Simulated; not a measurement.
**CrO2: what a guessed cell relaxes into**

Aim: relax a trial structure of CrO2 and see where it ends.

Method: DFT PBE+D3(BJ), scalar-relativistic, plane waves, PAW.

## 1. The system as given

It takes space group P4/mmm (No. 123, tetragonal). The conventional cell has a = 3.132 Å, b = 3.132 Å, c = 6.754 Å, α = 90.00°, β = 90.00°, γ = 90.00°. Cr (site symmetry 4/mmm) has 2 O at 2.07 Å as nearest neighbours. O (site symmetry 4mm) is surrounded by 1 Cr at 2.07 Å.

As a file:

```cif
data_structure
_symmetry_space_group_name_H-M 'P 1'
_symmetry_Int_Tables_number 1
_cell_length_a 3.1319
_cell_length_b 3.1319
_cell_length_c 6.7535
_cell_angle_alpha 90.000
_cell_angle_beta 90.000
_cell_angle_gamma 90.000
_cell_volume 66.25
loop_
_atom_site_label
_atom_site_type_symbol
_atom_site_fract_x
_atom_site_fract_y
_atom_site_fract_z
_atom_site_occupancy
Cr1 Cr 0.00000 0.00000 0.00000 1
O1 O 0.00000 0.00000 0.30677 1
O2 O 0.00000 0.00000 0.69323 1
```

Recipe of the guess: sheets of the HgO2 type stacked in turn (P4/mmm, No. 123). Its size is a rough estimate.

## 2. The guess as it stands, on a coarse mesh

Contents of input.yaml:

```yaml
crystal:
  lattice:
    - [3.13192684, 0.0, 0.0]
    - [0.0, 3.13192684, 0.0]
    - [0.0, 0.0, 6.75354604]
  atoms:
    - { symbol: Cr, position: [0.0, 0.0, 0.0], spin: 3.0 }
    - { symbol: O, position: [0.0, 0.0, 0.30676818] }
    - { symbol: O, position: [0.0, 0.0, 0.69323182] }
basis:
  ecutwfc: 420
kpoints:
  mp_grid: { grid: [6, 6, 4] }
hamiltonian:
  xc: pbe
  dispersion: d3bj
scf:
  occupations: { method: gaussian, width: 0.1 }
  lower_state_search: "off"
output:
  forces: true
  stress: true
  eigenvalues: true
  populations: true
magnetization:
  spin_polarized: true
```

Started as:

```bash
> dft run input.yaml --threads 1 --pin off --max-ram 2560MiB --backend cpu --events-out ev --progress --plain --runs-dir out
```

Output, cut to the lines that bear on the results:

```text
[...]
SCF converged after 28 iterations
Magnetization: 1.4826 μB (13.7413 up, 12.2587 down)
Absolute magnetization: 6.1411 μB (∫|ρ↑−ρ↓|, with the PAW one-centre terms)
Spin contamination: 1.8172 ħ² per cell (⟨S²⟩ above its minimum at these occupations)
Per-site moments (μB) at R_I (Å): [(2.8149678037733703, 0.8546063737352654), (-1.0308685387280043, 0.8546063737352655), (-1.0308685387280045, 0.8546063737352654)]
Free energy (F): -4505.289286 eV
[...]
E sigma→0 (E₀):  -4505.283584 eV
Entropy (-TS):   -0.011404 eV (-3.801 meV/atom)
Fermi energy:    1.007407 eV
[...]
--- Forces (eV/Å), atoms counted from 1 ---
  atom   1  Cr     0.00000000     0.00000000     0.00000000
  atom   2  O      0.00000000     0.00000000    -4.49545434
  atom   3  O      0.00000000     0.00000000     4.49545434
[...]
--- Stress (GPa, compression-positive) ---
       -2.034092       0.000000       0.000000
        0.000000      -2.034092       0.000000
        0.000000       0.000000     -41.887243
  P = ⅓ Tr σ = -15.3185 GPa (-153.185 kbar)
--- Band table (eV; the first three rows and the last of 60) ---
  k-point 0 ↑: bands = ["-72.2559", "-43.6183", "-43.6183", "-43.4517", "-14.7851", "-14.3307", "-2.7315", "-2.0984", "-1.3841", "-0.4649", "-0.4649", "0.0573", "0.2128", "1.2490", "1.2490", "2.0922", "2.0922", "4.1019", "7.6825"]
[...]
--- Löwdin populations: 3 sites ---
  site symbol       q [e]    m [muB]
     0     Cr     13.2069     3.7858
     1      O      6.3189    -1.1946
     2      O      6.3189    -1.1946
  spilling = 0.005970 (of n_electrons = 26.000000)
```

Run time: 14 s. Hardware: 1 thread of Intel Xeon at 2.70GHz, shared host; peak memory 0.38 GiB.

Per atom:

```csv
atom,moment in the atom's sphere (μB),Löwdin electrons
Cr1,2.81,13.21
O2,-1.03,6.32
O3,-1.03,6.32
```

The Löwdin counts miss 0.16 of the 26 electrons, which the atomic orbitals do not span, so they are no charges.

Read-out: pressure -15.3 GPa, largest force 4.50 eV/Å, gap on this mesh none (metal). A cheap, loose relaxation comes first.

(Part 1 of 4 ends here.)
